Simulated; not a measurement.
**C₂H₄OSTeZn: one molecule under many settings**

Aim: run C₂H₄OSTeZn under a spread of inputs, and see what each costs and gives.

Computed with an electronic-structure code, Gaussian basis. Level: the settings change from run to run.

**1. The molecule**

The geometry comes from an earlier relaxation with PBE0-D4 in a triple-zeta def2 set; it is a stationary point, not always the lowest conformer. Te takes a core potential in def2 sets; no spin-orbit term is included.

10 atoms, charge 0, spin multiplicity 1.

Atoms are counted from 1 here; the program's logs count them from 0.

Bond lengths: S1–C2 1.637 Å, S1–Zn6 2.490 Å, C2–Te3 2.074 Å, C2–C4 1.510 Å, Te3–H7 1.663 Å, C4–O5 1.346 Å, C4–H8 1.109 Å, C4–H9 1.109 Å, O5–Zn6 1.855 Å, Zn6–H10 1.536 Å. Angles: C2–S1–Zn6 92.2°, S1–C2–Te3 118.9°, S1–C2–C4 122.5°, Te3–C2–C4 118.6°, C2–Te3–H7 93.3°, C2–C4–O5 116.8°, C2–C4–H8 104.8°, C2–C4–H9 104.8°, O5–C4–H8 112.4°, O5–C4–H9 112.4°, H8–C4–H9 104.7°, C4–O5–Zn6 122.5°, S1–Zn6–O5 86.0°, S1–Zn6–H10 124.4°, O5–Zn6–H10 149.5°.

**2. r2SCAN/ANO-RCC-VTZP**

Set apart from the defaults: finite nuclei.

Input file in.yaml:

```yaml
crystal:
  periodic: [false, false, false]
  atoms:
    - {symbol: S, position_ang: [-1.410042, -0.347952, 1.307785]}
    - {symbol: C, position_ang: [-0.156997, -0.810463, 0.361550]}
    - {symbol: Te, position_ang: [0.447949, -2.793493, 0.397763]}
    - {symbol: C, position_ang: [0.577566, 0.153700, -0.539465]}
    - {symbol: O, position_ang: [0.154777, 1.431766, -0.533364]}
    - {symbol: Zn, position_ang: [-1.259578, 2.009636, 0.519322]}
    - {symbol: H, position_ang: [1.660845, -2.543856, -0.712178]}
    - {symbol: H, position_ang: [0.523110, -0.303722, -1.547797]}
    - {symbol: H, position_ang: [1.642530, 0.060382, -0.246187]}
    - {symbol: H, position_ang: [-2.180160, 3.143991, 0.992580]}
basis:
  gaussian: {orbitals: ANO-RCC-VTZP, nuclear_model: gaussian}
hamiltonian: {xc: {name: r2SCAN}}
```

Launch:

```bash
$ dft run in.yaml --threads 2 --pin off --events-out ev --progress --plain --max-ram 22528MiB --backend cuda --devices 0, --max-vram 18GiB
```

Output:

```text
Functional definition: r2SCAN
  name "r2SCAN"
  cite "Furness, Kaplan, Ning, Perdew & Sun, J. Phys. Chem. Lett. 11, 8208 (2020) doi:10.1021/acs.jpclett.0c02405"
  cite "Furness, Kaplan, Ning, Perdew & Sun, J. Phys. Chem. Lett. 11, 9248 (2020) doi:10.1021/acs.jpclett.0c03077"
  parent r2scan
  parameter k0 = 0.174
  parameter k1 = 0.065
  parameter a1 = 4.9479
  exchange = r2scan_x(k0 = k0, k1 = k1, a1 = a1)
  correlation = r2scan_c
2345 factors; their error is unknown
mean field evaluation 1: about -248767.2037 eV, gradient 9.0e1 eV
mean field evaluation 2: about -248537.0713 eV, gradient 2.7e2 eV
mean field evaluation 4: about -248782.1959 eV, gradient 3.0e1 eV
mean field evaluation 8: about -248783.3602 eV, gradient 6.2e-1 eV
mean field evaluation 16: about -248783.2838 eV, gradient 2.0e-2 eV
mean field -248783.28382567 eV, -9142.6170492271 hartree, gradient 5.2e-5 eV, S^2 0.000000; 0 other end points of the search recorded, 0 dependent functions left out
reference -248783.28385341 eV, -9142.6170502465 hartree; 61, 61 occupied and 246, 246 virtual orbitals, 2345 factors
Total energy: -248783.28385341 eV, -9142.6170502465 hartree
Relativity: scalar
```

Run time: 4.7 s. Hardware: 1 × H100 (card shared with other runs) with 2 threads of AMD EPYC 7R13, shared host; peak host memory 1.1 GiB.

**3. wPBEh/ANO-RCC-VTZP**

Set apart from the defaults: atoms shaken by 0.08 Å, a grid of angular degree 47.

Input file in.yaml:

```yaml
crystal:
  periodic: [false, false, false]
  atoms:
    - {symbol: S, position_ang: [-1.424838, -0.191785, 1.300406]}
    - {symbol: C, position_ang: [-0.247910, -0.766879, 0.449977]}
    - {symbol: Te, position_ang: [0.417113, -2.769748, 0.362187]}
    - {symbol: C, position_ang: [0.515188, 0.223779, -0.540738]}
    - {symbol: O, position_ang: [0.160402, 1.397826, -0.581302]}
    - {symbol: Zn, position_ang: [-1.336381, 2.026749, 0.461682]}
    - {symbol: H, position_ang: [1.707143, -2.540151, -0.810506]}
    - {symbol: H, position_ang: [0.537983, -0.360775, -1.500311]}
    - {symbol: H, position_ang: [1.535044, 0.214357, -0.213662]}
    - {symbol: H, position_ang: [-2.178115, 3.253881, 1.022426]}
basis:
  gaussian: {orbitals: ANO-RCC-VTZP, final_grid: {core_spheres: 20, valence_spheres: 16, degree: 47}}
hamiltonian: {xc: {name: wPBEh}}
output: {forces: true}
```

Launched as before.

Output:

```text
Functional definition: wPBEh
  name "wPBEh"
  cite "Heyd, Scuseria & Ernzerhof, J. Chem. Phys. 118, 8207 (2003) doi:10.1063/1.1564060"
  cite "Krukau, Vydrov, Izmaylov & Scuseria, J. Chem. Phys. 125, 224106 (2006) doi:10.1063/1.2404663"
  cite "Heyd & Scuseria, J. Chem. Phys. 120, 7274 (2004) doi:10.1063/1.1668634"
  cite "Ernzerhof & Perdew, J. Chem. Phys. 109, 3313 (1998) doi:10.1063/1.476928"
  cite "Perdew, Burke & Ernzerhof, Phys. Rev. Lett. 77, 3865 (1996) doi:10.1103/PhysRevLett.77.3865"
  parent pbe
  parameter a = 0.25
  parameter omega = 0.11/bohr
  exchange = wpbe_x - a*pbe_x_sr(omega) + a*exact_x_sr(omega)
  correlation = pbe_c
2653 factors; their error is unknown
119 factors; integrals over basis functions are off by at most 3.0e-6 eV
mean field evaluation 1: about -248752.5670 eV, gradient 8.2e1 eV
mean field evaluation 2: about -248567.6544 eV, gradient 2.4e2 eV
mean field evaluation 4: about -248764.9903 eV, gradient 2.8e1 eV
mean field evaluation 8: about -248765.9482 eV, gradient 4.0e-1 eV
mean field evaluation 16: about -248766.2959 eV, gradient 1.5e-3 eV
mean field -248766.29593297 eV, -9141.9927556851 hartree, gradient 4.0e-5 eV, S^2 0.000000; 0 other end points of the search recorded, 0 dependent functions left out
the calculation of the forces begins
reference -248766.29601221 eV, -9141.9927585972 hartree; 61, 61 occupied and 246, 246 virtual orbitals, 2653 factors
Total energy: -248766.29601221 eV, -9141.9927585972 hartree
Relativity: scalar
Atom 0 at    -1.424838    -0.191785     1.300406 Å, force    -2.480812     0.328780     2.049206 eV/Å
Atom 1 at    -0.247910    -0.766879     0.449977 Å, force     3.153912    -0.443827    -2.870807 eV/Å
Atom 2 at     0.417113    -2.769748     0.362187 Å, force     0.547066     0.267876    -0.409163 eV/Å
Atom 3 at     0.515188     0.223779    -0.540738 Å, force     1.432840    -6.092725     0.283978 eV/Å
Atom 4 at     0.160402     1.397826    -0.581302 Å, force    -3.506843     6.509242    -0.097736 eV/Å
Atom 5 at    -1.336381     2.026749     0.461682 Å, force     0.227267     0.730652    -0.027413 eV/Å
Atom 6 at     1.707143    -2.540151    -0.810506 Å, force    -1.017958     0.103644     0.844538 eV/Å
Atom 7 at     0.537983    -0.360775    -1.500311 Å, force    -0.267398     0.203881     0.079000 eV/Å
Atom 8 at     1.535044     0.214357    -0.213662 Å, force     1.470921    -0.973936     0.585285 eV/Å
Atom 9 at    -2.178115     3.253881     1.022426 Å, force     0.441004    -0.633589    -0.436889 eV/Å
Dipole moment:     0.180246    -0.670692    -0.020254 e Å
```

Run time: 9.6 s. Hardware: 1 × H100 (card shared with other runs) with 2 threads of AMD EPYC 7R13, shared host; peak host memory 1.6 GiB.

Largest force 7.394 eV/Å, dipole 3.34 D.

**4. CCSD/def2-TZVP**

Set apart from the defaults: 2 DIIS vectors, the search for lower states set to off.

Input file in.yaml:

```yaml
crystal:
  periodic: [false, false, false]
  atoms:
    - {symbol: S, position_ang: [-1.410042, -0.347952, 1.307785]}
    - {symbol: C, position_ang: [-0.156997, -0.810463, 0.361550]}
    - {symbol: Te, position_ang: [0.447949, -2.793493, 0.397763]}
    - {symbol: C, position_ang: [0.577566, 0.153700, -0.539465]}
    - {symbol: O, position_ang: [0.154777, 1.431766, -0.533364]}
    - {symbol: Zn, position_ang: [-1.259578, 2.009636, 0.519322]}
    - {symbol: H, position_ang: [1.660845, -2.543856, -0.712178]}
    - {symbol: H, position_ang: [0.523110, -0.303722, -1.547797]}
    - {symbol: H, position_ang: [1.642530, 0.060382, -0.246187]}
    - {symbol: H, position_ang: [-2.180160, 3.143991, 0.992580]}
basis:
  gaussian: {orbitals: def2-TZVP}
hamiltonian: {xc: {name: HF}}
correlation: {method: ccsd, diis_vectors: 2}
scf: {lower_state_search: off}
```

Launched as before.

Output:

```text
Functional definition: HF
  name "HF"
  cite "Fock, Z. Phys. 61, 126 (1930) doi:10.1007/BF01340294"
  parent pbe
  exchange = exact_x
  correlation = 0
these checks for a lower state are left out or cut short: stability, starts, cluster_reference, orbital_swaps, neighbouring_geometries, increment
1913 factors; integrals over basis functions are off by at most 1.0e-3 eV
mean field evaluation 1: about -70616.7961 eV, gradient 4.2e1 eV
mean field evaluation 2: about -70617.3262 eV, gradient 4.2e1 eV
mean field evaluation 4: about -70621.7199 eV, gradient 5.4e0 eV
mean field evaluation 8: about -70621.8569 eV, gradient 9.2e-1 eV
mean field evaluation 16: about -70621.8617 eV, gradient 2.5e-6 eV
mean field -70621.86173124 eV, -2595.3055494058 hartree, gradient 2.5e-6 eV, S^2 0.000000; 0 other end points of the search recorded, 0 dependent functions left out
17 core orbitals not correlated, not the lowest: weight in the atoms' cores, before any rotation towards them, 1.000 or more for the frozen orbitals, at most 0.000 for the correlated occupied ones
reference -70621.86173124 eV, -2595.3055494058 hartree; 30, 30 occupied and 205, 205 virtual orbitals, 1913 factors
second order -50.75472438 eV of doubles, -0.00000000 eV of singles
cycle   1  -46.52105968 eV  change     4.2e0 eV  update   2.1e-1
cycle   2  -48.38223913 eV  change    -1.9e0 eV  update   8.8e-2
cycle   3  -48.75519524 eV  change   -3.7e-1 eV  update   4.0e-2
cycle   4  -48.60580876 eV  change    1.5e-1 eV  update   1.6e-2
cycle   5  -48.67952830 eV  change   -7.4e-2 eV  update   9.6e-3
cycle   6  -48.67641320 eV  change    3.1e-3 eV  update   4.0e-3
cycle   7  -48.66847229 eV  change    7.9e-3 eV  update   1.8e-3
cycle   8  -48.66840710 eV  change    6.5e-5 eV  update   1.0e-3
cycle   9  -48.66622807 eV  change    2.2e-3 eV  update   5.2e-4
cycle  10  -48.66661677 eV  change   -3.9e-4 eV  update   3.5e-4
cycle  11  -48.66630164 eV  change    3.2e-4 eV  update   1.9e-4
cycle  12  -48.66636043 eV  change   -5.9e-5 eV  update   1.5e-4
cycle  13  -48.66636691 eV  change   -6.5e-6 eV  update   8.6e-5
cycle  14  -48.66635667 eV  change    1.0e-5 eV  update   5.4e-5
Total energy: -70670.52808791 eV, -2597.0940050263 hartree
Checks for a lower state left out: stability, starts, cluster_reference, orbital_swaps, neighbouring_geometries, increment
```

Wall time 3.4 s (1 × H100 (card shared with other runs) with 2 threads of AMD EPYC 7R13, shared host); peak host memory 0.86 GiB.

T1 0.018.

**5. SPW92/def2-SVP**

This run has atoms shaken by 0.03 Å.

Input file in.yaml:

```yaml
crystal:
  periodic: [false, false, false]
  atoms:
    - {symbol: S, position_ang: [-1.401290, -0.310334, 1.314414]}
    - {symbol: C, position_ang: [-0.154721, -0.794084, 0.375750]}
    - {symbol: Te, position_ang: [0.459904, -2.756893, 0.448155]}
    - {symbol: C, position_ang: [0.576895, 0.171068, -0.521371]}
    - {symbol: O, position_ang: [0.142806, 1.426251, -0.576593]}
    - {symbol: Zn, position_ang: [-1.325431, 2.013032, 0.482493]}
    - {symbol: H, position_ang: [1.690566, -2.545906, -0.696233]}
    - {symbol: H, position_ang: [0.491483, -0.293702, -1.524774]}
    - {symbol: H, position_ang: [1.629369, 0.031501, -0.277357]}
    - {symbol: H, position_ang: [-2.142082, 3.179321, 0.994065]}
basis:
  gaussian: {orbitals: def2-SVP}
hamiltonian: {xc: {name: SPW92}}
output: {forces: true}
```

Launch:

```bash
$ dft run in.yaml --threads 2 --pin off --events-out ev --progress --plain --max-ram 22528MiB --backend cpu
```

Output:

```text
Functional definition: SPW92
  name "SPW92"
  cite "Dirac, Proc. Camb. Phil. Soc. 26, 376 (1930) doi:10.1017/S0305004100016108"
  cite "Slater, Phys. Rev. 81, 385 (1951) doi:10.1103/PhysRev.81.385"
  cite "Perdew & Wang, Phys. Rev. B 45, 13244 (1992) doi:10.1103/PhysRevB.45.13244"
  exchange = slater_x
  correlation = pw_c
1574 factors; their error is unknown
mean field evaluation 1: about -70544.5162 eV, gradient 8.5e1 eV
mean field evaluation 2: about -70344.4589 eV, gradient 2.5e2 eV
mean field evaluation 4: about -70558.3458 eV, gradient 2.8e1 eV
mean field evaluation 8: about -70559.8518 eV, gradient 9.8e-1 eV
mean field evaluation 16: about -70559.7846 eV, gradient 1.6e-3 eV
mean field -70559.78460618 eV, -2593.0242571373 hartree, gradient 2.2e-5 eV, S^2 0.000000; 0 other end points of the search recorded, 0 dependent functions left out
the calculation of the forces begins
reference -70559.78465345 eV, -2593.0242588744 hartree; 47, 47 occupied and 90, 90 virtual orbitals, 1574 factors
Total energy: -70559.78465345 eV, -2593.0242588744 hartree
Atom 0 at    -1.401290    -0.310334     1.314414 Å, force    -0.567777     0.304142     0.292081 eV/Å
Atom 1 at    -0.154721    -0.794084     0.375750 Å, force     0.551609     0.304453    -0.359734 eV/Å
Atom 2 at     0.459904    -2.756893     0.448155 Å, force     0.116903    -0.500997     0.035484 eV/Å
Atom 3 at     0.576895     0.171068    -0.521371 Å, force    -1.562554     0.179056    -0.203344 eV/Å
Atom 4 at     0.142806     1.426251    -0.576593 Å, force    -0.645209     0.685430     0.817263 eV/Å
Atom 5 at    -1.325431     2.013032     0.482493 Å, force     0.941232    -0.590460    -0.343670 eV/Å
Atom 6 at     1.690566    -2.545906    -0.696233 Å, force    -0.081261     0.072334     0.056509 eV/Å
Atom 7 at     0.491483    -0.293702    -1.524774 Å, force     0.072225    -0.577634    -0.619592 eV/Å
Atom 8 at     1.629369     0.031501    -0.277357 Å, force     1.285146     0.038436     0.377073 eV/Å
Atom 9 at    -2.142082     3.179321     0.994065 Å, force    -0.110313     0.085239    -0.052069 eV/Å
Dipole moment:     0.290109    -0.704941    -0.081004 e Å
```

It took 2.2 s on 2 threads of AMD EPYC 7R13, shared host.

Largest force 1.586 eV/Å, dipole 3.68 D.

(Continued in part 2 of 2.)
